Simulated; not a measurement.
# Rb2S3: a S vacancy, part 2 of 4

What does a S vacancy do to the electrons of Rb2S3? The defect is relaxed in a supercell and its densities are compared with the perfect crystal's.

DFT PBE, scalar-relativistic, plane waves, PAW. Earlier steps stand in the parts before.

### Step 3. Relaxing the defect cell


File input.yaml:

```yaml
crystal:
  lattice:
    - [0.0, 10.375, 7.769]
    - [0.0, -10.375, 7.769]
    - [7.513, 0.0, -7.769]
  atoms:
    - { symbol: Rb, position: [0.62665, 0.55665, 0.5], spin: 0.5 }
    - { symbol: Rb, position: [0.12665, 0.05665, 0.5] }
    - { symbol: Rb, position: [0.12665, 0.55665, 1.0] }
    - { symbol: Rb, position: [0.62665, 0.05665, 0.0] }
    - { symbol: Rb, position: [0.30665, 0.37665, 0.5] }
    - { symbol: Rb, position: [0.80665, 0.87665, 0.5], spin: 0.5 }
    - { symbol: Rb, position: [0.80665, 0.37665, 0.0] }
    - { symbol: Rb, position: [0.30665, 0.87665, 1.0] }
    - { symbol: Rb, position: [0.5329, 0.928, 0.5], spin: 0.5 }
    - { symbol: Rb, position: [0.0329, 0.428, 0.5] }
    - { symbol: Rb, position: [0.0329, 0.928, 0.0] }
    - { symbol: Rb, position: [0.5329, 0.428, 0.0], spin: 0.5 }
    - { symbol: Rb, position: [0.678, 0.2829, 0.5] }
    - { symbol: Rb, position: [0.178, 0.7829, 0.5] }
    - { symbol: Rb, position: [0.178, 0.2829, 0.0] }
    - { symbol: Rb, position: [0.678, 0.7829, 0.0] }
    - { symbol: S, position: [0.95605, 0.11735, 0.2242] }
    - { symbol: S, position: [0.95605, 0.61735, 0.7242] }
    - { symbol: S, position: [0.45605, 0.11735, 0.7242] }
    - { symbol: S, position: [0.64315, 0.48185, 0.7758] }
    - { symbol: S, position: [0.14315, 0.98185, 0.7758] }
    - { symbol: S, position: [0.14315, 0.48185, 0.2758] }
    - { symbol: S, position: [0.64315, 0.98185, 0.2758] }
    - { symbol: S, position: [0.73185, 0.89315, 0.7758] }
    - { symbol: S, position: [0.23185, 0.39315, 0.7758], spin: 0.5 }
    - { symbol: S, position: [0.23185, 0.89315, 0.2758] }
    - { symbol: S, position: [0.73185, 0.39315, 0.2758] }
    - { symbol: S, position: [0.36735, 0.20605, 0.2242] }
    - { symbol: S, position: [0.86735, 0.70605, 0.2242] }
    - { symbol: S, position: [0.86735, 0.20605, 0.7242] }
    - { symbol: S, position: [0.36735, 0.70605, 0.7242] }
    - { symbol: S, position: [0.39735, 0.10265, 0.5] }
    - { symbol: S, position: [0.89735, 0.60265, 0.5] }
    - { symbol: S, position: [0.89735, 0.10265, 0.0] }
    - { symbol: S, position: [0.3994125994, 0.6039768844, 0.0046551817], spin: 0.5 }
    - { symbol: S, position: [0.35265, 0.64735, 0.5] }
    - { symbol: S, position: [0.85265, 0.14735, 0.5] }
    - { symbol: S, position: [0.85265, 0.64735, 0.0] }
    - { symbol: S, position: [0.35265, 0.14735, 0.0] }
magnetization:
  spin_polarized: true
basis:
  ecutwfc: 420
  fft_grid_basis: typed
kpoints:
  mp_grid: { grid: [2, 2, 2] }
hamiltonian:
  xc: pbe
scf:
  occupations: { method: gaussian, width: 0.05 }
output:
  forces: true
  stress: false
  eigenvalues: false
  bader: false
  write_density: false
  volumetric_format: npy
  populations: true
relax:
  adjacent_minimum: "off"
  max_steps: 30
  f_tol: 0.05
```

Launch:

```console
$ dft run input.yaml --threads 4 --pin off --max-ram 10240MiB --backend cpu --events-out ev --progress --plain --runs-dir out
```

The log of the run:

```text
settings of this run that can trade accuracy for cost: output.eigenvalues: false. Do not mix this run's numbers with those of runs without the same settings; the input reference describes each key
Warning: RAYON_NUM_THREADS=4 ignored (pool sized by the plan → 4); use --threads N
Engine: dft, aarch64-unknown-linux-gnu
Pseudopotentials: kind: paw
Pseudopotential: Rb, paw, valence charge 9, recommended cutoff 420 eV (normal), Rb.paw
Pseudopotential: S, paw, valence charge 6, recommended cutoff 420 eV (normal), S.paw
Functional definition: PBE
  parameter kappa = 0.804
  parameter beta = 0.06672455060314922
  exchange = pbe_x(kappa = kappa, mu = beta*pi^2/3)
  correlation = pbe_c(beta = beta)
Crystal: 39 atoms, lattice volume = 1211.146 Å³
Basis set: ecut = 420 eV, 23683 PW (Γ), exchange–correlation on 180×180×150 points (8 copies of the dense FFT grid, shifted against one another)
Bands: 182, of which v1, the nominal top of the filled ones, is band 141 counted from 1 (140 counted from 0)
Symmetry: 1 space group operations
Space group: P1 (ITA 1), of the structure as read, at distance tolerance 1.1e-4 Å
Magnetic group: BNS 1.1 (UNI 1), of the structure as read, at distance tolerance 1.1e-4 Å
k-points: 8
Non-local potential: Rb, projectors of the file, l = 0: 3, l = 1: 2, l = 2: 2
Non-local potential: S, projectors of the file, l = 0: 2, l = 1: 2, l = 2: 2
PAW form: soft (Blöchl's): semilocal exchange-correlation on the pseudo side does not see the compensation charge
PAW one-centre angular grid: Rb, 110 points (default); XC on 64 Gauss nodes
PAW one-centre angular grid: S, 110 points (default); XC on 64 Gauss nodes
Initial density: superposition of atomic densities (chi_scale 0.1, normalization cell, long waves kept (reshape's long-wave potential 0.11 eV rms))
Starting moments: Σ|m| = 3 μB on 6 of 39 sites
Initial wavefunctions: pseudopotential atomic-orbital guess
Functional: x = pbe(κ = 0.804, μ = 0.2195149727645171), c = pbe(β = 0.06672455060314922)
SCF iter   1: F=—  HF=-73068.925212 eV  |F-HF|=—  |Δ(HF+E_count)|=         —  Δρ=2.15e-2 (↑1.95e-2 ↓2.15e-2)  dr2=4.03e1  dr2_m=3.40e-1  M=0.000 μB ∫|m|=0.269 μB  β_m=0.30  ethr=3.10e-3  ⟨swp⟩=8.8  Hψ=13510  notcnv=0  defer=77
preconditioner: auto → Resta (q_TF=auto, 2.140 Å⁻¹)  ε∞=3.1  [insulator: Δε(μ)=1.153 eV  Ē_g=11.511 eV  σ=0.050 eV  W_gap=1.00  n_scr=194 (ndim 8)  ℏωp=16.9 eV  f_vac=0.000  D(μ)=0.00/eV (n_scr^D=0)  ε∞_Penn≈3.1]
spin=Collinear: Resta preconditioning applied to the charge; magnetization (m = ρ↑ − ρ↓) channel mixes plain (no charge-response kernel on spin).
SCF iter   2: F=—  HF=-73060.470631 eV  |F-HF|=—  |Δ(HF+E_count)|=    8.45e0  Δρ=1.39e-2 (↑1.24e-2 ↓1.39e-2)  dr2=1.40e1  dr2_m=1.71e-1  M=0.000 μB ∫|m|=0.198 μB  β_m=0.30  ethr=3.10e-3  ⟨swp⟩=3.0  Hψ=4408  notcnv=0  defer=576
SCF iter   3: F=—  HF=-73056.037443 eV  |F-HF|=—  |Δ(HF+E_count)|=    4.43e0  Δρ=5.93e-3 (↑5.41e-3 ↓5.93e-3)  dr2=1.59e0  dr2_m=8.66e-2  M=0.000 μB ∫|m|=0.148 μB  β_m=0.30  ethr=3.10e-3  ⟨swp⟩=4.3  Hψ=7932  notcnv=0  defer=573
SCF iter   4: F=—  HF=-73055.734870 eV  |F-HF|=—  |Δ(HF+E_count)|=   3.03e-1  Δρ=2.88e-3 (↑2.88e-3 ↓2.62e-3)  dr2=2.07e-1  dr2_m=4.40e-2  M=0.000 μB ∫|m|=0.114 μB  β_m=0.30  ethr=5.63e-4  ⟨swp⟩=4.1  Hψ=5312  notcnv=0  defer=574
SCF iter   5: F=—  HF=-73055.773583 eV  |F-HF|=—  |Δ(HF+E_count)|=   3.87e-2  Δρ=1.83e-3 (↑1.83e-3 ↓1.65e-3)  dr2=5.66e-2  dr2_m=2.25e-2  M=0.000 μB ∫|m|=0.086 μB  β_m=0.30  ethr=7.36e-5  ⟨swp⟩=2.0  Hψ=3383  notcnv=0  defer=574
SCF iter   6: F=—  HF=-73055.806460 eV  |F-HF|=—  |Δ(HF+E_count)|=   3.29e-2  Δρ=1.09e-3 (↑1.09e-3 ↓1.06e-3)  dr2=5.16e-3  dr2_m=1.16e-2  M=0.000 μB ∫|m|=0.066 μB  β_m=0.30  ethr=2.01e-5  ⟨swp⟩=2.2  Hψ=3946  notcnv=0  defer=574
SCF iter   7: F=—  HF=-73055.815918 eV  |F-HF|=—  |Δ(HF+E_count)|=   9.46e-3  Δρ=7.53e-4 (↑7.33e-4 ↓7.53e-4)  dr2=9.02e-4  dr2_m=5.97e-3  M=0.000 μB ∫|m|=0.050 μB  β_m=0.30  ethr=1.83e-6  ⟨swp⟩=2.1  Hψ=4387  notcnv=0  defer=574
Mixer restart at iter 7: flushing history
spin-set hold released at iteration 7 (site moments contracting): the magnetisation degrees of freedom join the quasi-Newton model from the next iteration; the mixer history was flushed
SCF iter   8: F=—  HF=-73055.818717 eV  |F-HF|=—  |Δ(HF+E_count)|=   2.80e-3  Δρ=5.41e-4 (↑5.29e-4 ↓5.41e-4)  dr2=5.34e-4  dr2_m=3.09e-3  M=0.000 μB ∫|m|=0.039 μB  β_m=0.65  ethr=3.20e-7  ⟨swp⟩=2.0  Hψ=3659  notcnv=0  defer=574
SCF iter   9: F=—  HF=-73055.822209 eV  |F-HF|=—  |Δ(HF+E_count)|=   3.49e-3  Δρ=3.25e-5 (↑3.25e-5 ↓3.23e-5)  dr2=6.07e-5  dr2_m=6.22e-6  M=0.000 μB ∫|m|=0.005 μB  β_m=0.71  ethr=1.89e-7  ⟨swp⟩=3.1  Hψ=4863  notcnv=0  defer=574
SCF iter  10: F=—  HF=-73055.822278 eV  |F-HF|=—  |Δ(HF+E_count)|=   6.95e-5  Δρ=1.64e-5 (↑1.64e-5 ↓1.49e-5)  dr2=1.67e-5  dr2_m=1.19e-6  M=0.000 μB ∫|m|=0.002 μB  β_m=0.86  ethr=2.15e-8  ⟨swp⟩=4.0  Hψ=8061  notcnv=0
SCF iter  11: F=-73055.822309 eV  HF=-73055.822309 eV  |F-HF|=6.64e-7  |Δ(HF+E_count)|=   3.02e-5  Δρ=3.71e-6 (↑3.46e-6 ↓3.71e-6)  dr2=1.70e-6  dr2_m=1.31e-8  M=0.000 μB ∫|m|=0.000 μB  ethr=5.91e-9  ⟨swp⟩=4.0  Hψ=7136  notcnv=0
WARN: the starting moments were not kept: the SCF closed with an absolute magnetisation of 1.8e-4 μB, where they sum to 3 μB in size (6 sites). That is at most 0.1 of that sum. Measured as dr2_m measures the in/out step, that magnetisation stands 5.3e-10 eV from none, at or under the dr2_threshold of 6.3e-5 eV: it is no larger than a step whose dr2_m would equal this threshold. The system may hold no moment; this SCF shows only that its start led to no more than that. To try another start: raise the starting moments (crystal.atoms[].spin, magnetization.per_species, magnetization.initial_magnetization, or on a non-collinear deck that types none of these the spinor_matrix: blocks that start its atoms; where the total moment is fixed, keep their sum and leave initial_magnetization as it is; typed ones take the place of any that the run laid by itself, positive ones on a crystal's lanthanoids without a Hubbard term where scf.initial_density.shell_occupations: [] is typed) or, if the notice of its spin-set hold's release reads "site moments contracting" or "site moments show no strong build", lengthen the hold (scf.mixing.spin_hold: { on: { confirm: 4 } }). Each may lead to a state that holds a moment. A second SCF, from the converged charge density, with the starting moments and any scf.initial_density.shell_occupations laid on it anew, would have followed, and was not run: the deck does not ask for one (magnetization.retry_lost_moments is false, the default). To let it run, set magnetization.retry_lost_moments: true and run the deck again, where that key's refused combinations let it; where memory then withholds it, that run's warning says so.
SCF 1 converged in 11 iterations: F = -73055.822309 eV  dr2 = 1.70e-6
relax step   1: F+E_penalty+E_count = -73055.82230927 eV  Δ(F+E_penalty+E_count) = +0.000e0 eV  max|allowed force component| = 4.259e-1 eV/Å  Δτ_max = 0.0000 Å  (11 SCF iters, dr2 threshold 6.25e-5 eV, accepted)
[... 16 lines left out ...]
relax step   2: F+E_penalty+E_count = -73055.97575802 eV  Δ(F+E_penalty+E_count) = -1.534e-1 eV  max|allowed force component| = 1.635e-1 eV/Å  Δτ_max = 0.1942 Å  (7 SCF iters, dr2 threshold 1.13e-5 eV, accepted)
[... 12 lines left out ...]
relax step   3: F+E_penalty+E_count = -73056.00357051 eV  Δ(F+E_penalty+E_count) = -2.781e-2 eV  max|allowed force component| = 3.937e-2 eV/Å  Δτ_max = 0.1073 Å  (8 SCF iters, accepted)
[... 11 lines left out ...]
relax step   4: F+E_penalty+E_count = -73056.00849836 eV  Δ(F+E_penalty+E_count) = -4.928e-3 eV  max|allowed force component| = 2.340e-2 eV/Å  Δτ_max = 0.0353 Å  (7 SCF iters, accepted)
SCF converged after 7 iterations
Magnetization: 0.0000 μB (141.0000 up, 141.0000 down)
Absolute magnetization: 0.0000 μB (∫|ρ↑−ρ↓|, with the PAW one-centre terms)
Spin contamination: 0.0000 ħ² per cell (⟨S²⟩ above its minimum at these occupations)
Per-site moments (μB) at R_I (Å): [(-2.621644504710508e-8, 1.3805178905602848), (1.0516978762539995e-8, 1.3894245885483993), (-2.4904302003326007e-10, 1.3550113682308074), (1.2173664611758923e-9, 1.375208181432477), (6.322531457091148e-11, 1.3931108742307055), (8.481025174171368e-9, 1.3676883002345377), (3.17468687102301e-9, 1.3854416633455902), (-2.568937349368456e-9, 1.410029384216999), (1.959580102499184e-8, 1.3484882730647505), (-7.710264779019276e-9, 1.3519571816523472), (-1.4048639508809464e-9, 1.3307528778479103), (1.632422743525376e-8, 1.335637081343472), (-3.812639415363118e-10, 1.3278328554463912), (1.2382125421185617e-9, 1.34015547707044), (9.352195634614373e-9, 1.3333807832951816), (4.091565862487641e-9, 1.3404439627856892), (-1.371681380057512e-8, 0.867614308568553), (2.61392673408362e-8, 0.8673459078205097), (-4.168935823278424e-8, 0.8672029950212107), (-9.47933167117036e-8, 0.86889522518447), (-1.6518601866488794e-8, 0.867991494479614), (-6.213497599823813e-8, 0.8666114364355497), (4.612175841168534e-8, 0.8689673723810262), (-8.145792018312365e-8, 0.8706081172401258), (-8.653825793760486e-7, 0.888310374037004), (-3.007562722472984e-8, 0.8676052869245836), (-9.172344836131128e-8, 0.8672517394325234), (-2.032104882208284e-8, 0.8682835989734735), (-3.9175903397245236e-8, 0.8673345698117013), (-1.154053179212203e-7, 0.8671957088013649), (2.5204558122813492e-8, 0.8660595289025221), (5.0843453355000074e-8, 0.8672029950212107), (8.304274282357858e-8, 0.8672517394325234), (9.455280769798041e-8, 0.867614308568553), (4.837944993732121e-7, 0.888310374037004), (5.426987727249172e-8, 0.8660595289025221), (1.4046865194614662e-7, 0.8671957088013649), (1.1970825438957022e-7, 0.8673345698117013), (5.205861089040213e-8, 0.867991494479614)]
Free energy (F): -73056.008498 eV
Harris-Foulkes:  -73056.008498 eV  (|F-HF|=2.72e-9)
Internal energy: -73056.008498 eV  (E = F + TS)
E sigma→0 (E₀):  -73056.008498 eV
Fermi energy:    5.093962 eV
--- Per-component energies (eV) ---
  E_band       = -1479.026530
  E_kinetic    = 5549.988731
  E_local      = -12092.886027  (includes V_loc(G=0)·N_el)
  E_nonlocal   = 3426.397313
  E_hartree    = 3278.066900
  E_xc         = -4332.904430
  E_vxc        = -4213.888268  (∫ρ·V_xc dr)
  E_paw        = -55693.644880  (= ΣΔE_a)
  E_vpaw       = -704.772045  (= ΣTr[D̂ρ^β])
  E_aug_tail   = 0.000024  (compensation charges beyond the density's cutoff)
  E_ewald      = -13191.026130
  E_smearing   = -0.000000  (= −TS)
  E_closure    = -0.000000  (closes the sum)
  Σ components = -73056.008498   (vs F -73056.008498, Δ=0.00e0)
--- Forces (eV/Å), atoms counted from 1 ---
  atom   1  Rb     0.00116917     0.00001866     0.00370623
  atom   2  Rb    -0.00189040     0.00928110    -0.00393920
  atom   3  Rb    -0.00282700    -0.00537819    -0.01180751
  atom   4  Rb    -0.00663968     0.00070731     0.00169803
  atom   5  Rb    -0.01662449     0.00331498     0.01013057
  atom   6  Rb     0.00012743    -0.00378129    -0.00638429
  atom   7  Rb    -0.00364465     0.00172490    -0.00407217
  atom   8  Rb     0.00051144     0.00738619    -0.00378884
  atom   9  Rb    -0.01184151     0.00577889    -0.00695072
  atom  10  Rb    -0.00679524    -0.00652758    -0.00246745
  atom  11  Rb     0.00085612     0.00208026     0.00352735
  atom  12  Rb     0.00313962     0.00042262     0.00212937
  atom  13  Rb    -0.00877039     0.00127805    -0.00786708
  atom  14  Rb    -0.00068420    -0.00136036     0.00341226
  atom  15  Rb     0.00340619     0.00528386     0.00210733
  atom  16  Rb     0.00350466    -0.00145131     0.00283364
  atom  17  S      0.00063054     0.00346458    -0.00885117
  atom  18  S      0.00248436     0.00285578     0.00003668
  atom  19  S      0.00082913    -0.00694738    -0.00339599
  atom  20  S      0.01319264     0.00243847    -0.01422292
  atom  21  S     -0.00079889     0.00169336     0.00083279
  atom  22  S      0.01186811    -0.00625653    -0.00027040
  atom  23  S     -0.00314206     0.00363445     0.01311891
  atom  24  S      0.02339488     0.00018591     0.00242503
  atom  25  S      0.01422817    -0.01587499     0.01566820
  atom  26  S      0.00394018    -0.00992214    -0.00605265
  atom  27  S      0.00802408    -0.00236095    -0.00252739
  atom  28  S      0.00012954    -0.00576779    -0.00266214
  atom  29  S     -0.01160662    -0.00057182    -0.00311025
  atom  30  S     -0.00407831     0.00610462     0.00712121
  atom  31  S      0.00204045    -0.00729004    -0.00488858
  atom  32  S      0.00200706     0.01448183     0.01010344
  atom  33  S     -0.00708493     0.00461169     0.00394401
  atom  34  S     -0.01334573    -0.00146558     0.00724140
  atom  35  S     -0.01556939     0.00927988    -0.00225410
  atom  36  S      0.00117934     0.00546445    -0.00322335
  atom  37  S      0.01829380    -0.01317663    -0.00168086
  atom  38  S     -0.00074892    -0.00032303     0.01299704
  atom  39  S      0.00111164    -0.00300220    -0.00264548
  max |Σ_I F_I| component: 3.40e-5 eV/Å
--- Relaxed structure (4 steps of the walk, 4 accepted, 0 SCFs on fresh bases) ---
  F+E_penalty+E_count = -73056.00849836 eV   max|allowed force component| = 2.340e-2 eV/Å
  atoms:
    - { symbol: Rb, position: [0.6328710866773624, 0.5569271026022143, 0.5107645652207957] }
    - { symbol: Rb, position: [0.13358199620885705, 0.06737726991972104, 0.5093315753440161] }
    - { symbol: Rb, position: [0.12013980338976007, 0.5521262720934413, 0.9861850811487801] }
    - { symbol: Rb, position: [0.6287865281504245, 0.05492625803699569, -0.002276705535442774] }
    - { symbol: Rb, position: [0.3068963956139215, 0.38296081795398956, 0.5083071512364293] }
    - { symbol: Rb, position: [0.8111855747110946, 0.8808710614992414, 0.4999026564414396] }
    - { symbol: Rb, position: [0.806683498227162, 0.37917609369643024, 0.0010717009735583083] }
    - { symbol: Rb, position: [0.3086168613812537, 0.8728214002511909, 0.9983238553935867] }
    - { symbol: Rb, position: [0.521873844459942, 0.9133988989207065, 0.47805802559000304] }
    - { symbol: Rb, position: [0.038728770904599294, 0.43171885675553706, 0.5086849809044449] }
    - { symbol: Rb, position: [0.03514005147418492, 0.9314479552225485, 0.0011264889445092114] }
    - { symbol: Rb, position: [0.5329117708487229, 0.4339553034438922, -0.0021529711535552367] }
    - { symbol: Rb, position: [0.6771116090167556, 0.27948541092126483, 0.497191895538203] }
    - { symbol: Rb, position: [0.18061862176158025, 0.7838611546665843, 0.49745251710420424] }
    - { symbol: Rb, position: [0.17632048149520024, 0.2802011710394877, -0.007865619501488662] }
    - { symbol: Rb, position: [0.6707460209423738, 0.7767387240694306, -0.0001247370309978661] }
    - { symbol: S, position: [0.9501543240067574, 0.11532326947063826, 0.21631628850841833] }
    - { symbol: S, position: [0.9521160912060833, 0.6171018594417649, 0.7220715618603555] }
    - { symbol: S, position: [0.4566108933842253, 0.11684509721535032, 0.7232832548401114] }
    - { symbol: S, position: [0.643552811572097, 0.47913069135339886, 0.77581313790459] }
    - { symbol: S, position: [0.14436293808791165, 0.9794118856253703, 0.775628141060459] }
    - { symbol: S, position: [0.14388917913265314, 0.4792422234707394, 0.26629199071478377] }
    - { symbol: S, position: [0.6459593595612577, 0.9790584440210541, 0.27924654828137224] }
    - { symbol: S, position: [0.7259959633006225, 0.8865028058602156, 0.7656193689246995] }
    - { symbol: S, position: [0.2445807098651887, 0.4101905694149564, 0.8060739178381611] }
    - { symbol: S, position: [0.2276108003603265, 0.8917128490355941, 0.27343014349416206] }
    - { symbol: S, position: [0.7267973814275652, 0.3925829496448285, 0.2731886632149414] }
    - { symbol: S, position: [0.36760299263532137, 0.2080486477595963, 0.22570829919747049] }
    - { symbol: S, position: [0.8691797076386583, 0.7070696534948879, 0.2270567083084507] }
    - { symbol: S, position: [0.8635499987342068, 0.20138503083515208, 0.7250942347384534] }
    - { symbol: S, position: [0.3687707684541332, 0.7025877833867671, 0.7143682548708921] }
    - { symbol: S, position: [0.3957700719495725, 0.10053095292157477, 0.4976032975642711] }
    - { symbol: S, position: [0.8939882891304267, 0.6015945910797258, 0.4974100616782198] }
    - { symbol: S, position: [0.8912176305865094, 0.09736819039901862, -0.010101186926726948] }
    - { symbol: S, position: [0.40902668268503817, 0.6235426446614869, 0.044387545054320965] }
    - { symbol: S, position: [0.3532662445240633, 0.6449237371236057, 0.4901061637345604] }
    - { symbol: S, position: [0.854477167388463, 0.147914127874623, 0.5055715472342388] }
    - { symbol: S, position: [0.8524203984195831, 0.6475438331766721, 0.0013252958275478133] }
    - { symbol: S, position: [0.35329928008614053, 0.146771296040302, 0.0009814831577617047] }
--- Löwdin populations: 39 sites ---
  site symbol       q [e]    m [muB]
     0     Rb      8.2357     0.0000
     1     Rb      8.2368     0.0000
     2     Rb      8.2418     0.0000
     3     Rb      8.2426     0.0000
     4     Rb      8.2429    -0.0000
     5     Rb      8.2398     0.0000
     6     Rb      8.2425     0.0000
     7     Rb      8.2465     0.0000
     8     Rb      8.2600     0.0000
     9     Rb      8.2586    -0.0000
    10     Rb      8.2659     0.0000
    11     Rb      8.2540     0.0000
    12     Rb      8.2628     0.0000
    13     Rb      8.2661     0.0000
    14     Rb      8.2464    -0.0000
    15     Rb      8.2643     0.0000
    16      S      6.5972     0.0000
    17      S      6.6024     0.0000
    18      S      6.5985    -0.0000
    19      S      6.6027    -0.0000
    20      S      6.6002    -0.0000
    21      S      6.5981    -0.0000
    22      S      6.5934    -0.0000
    23      S      6.6084    -0.0000
    24      S      6.6559    -0.0000
    25      S      6.5995    -0.0000
    26      S      6.5966    -0.0000
    27      S      6.6001    -0.0000
    28      S      6.5995    -0.0000
    29      S      6.5977    -0.0000
    30      S      6.5876     0.0000
    31      S      5.9944     0.0000
    32      S      5.9950     0.0000
    33      S      5.9910     0.0000
    34      S      6.6069     0.0000
    35      S      6.0144     0.0000
    36      S      6.0055     0.0000
    37      S      5.9924     0.0000
    38      S      5.9940     0.0000
  spilling = 0.008376 (of n_electrons = 282.000000)
settings of this run that can trade accuracy for cost: output.eigenvalues: false. Do not mix this run's numbers with those of runs without the same settings; the input reference describes each key
```

Run time: 4.4 min. Hardware: 4 threads of Arm Neoverse V1, shared host; peak memory 5.8 GiB.

```csv
step,energy from step 1 (eV),largest force component (eV/Å)
1,0.000,0.426
2,-0.153,0.164
3,-0.181,0.039
4,-0.186,0.023
```

(Continued in part 3 of 4.)
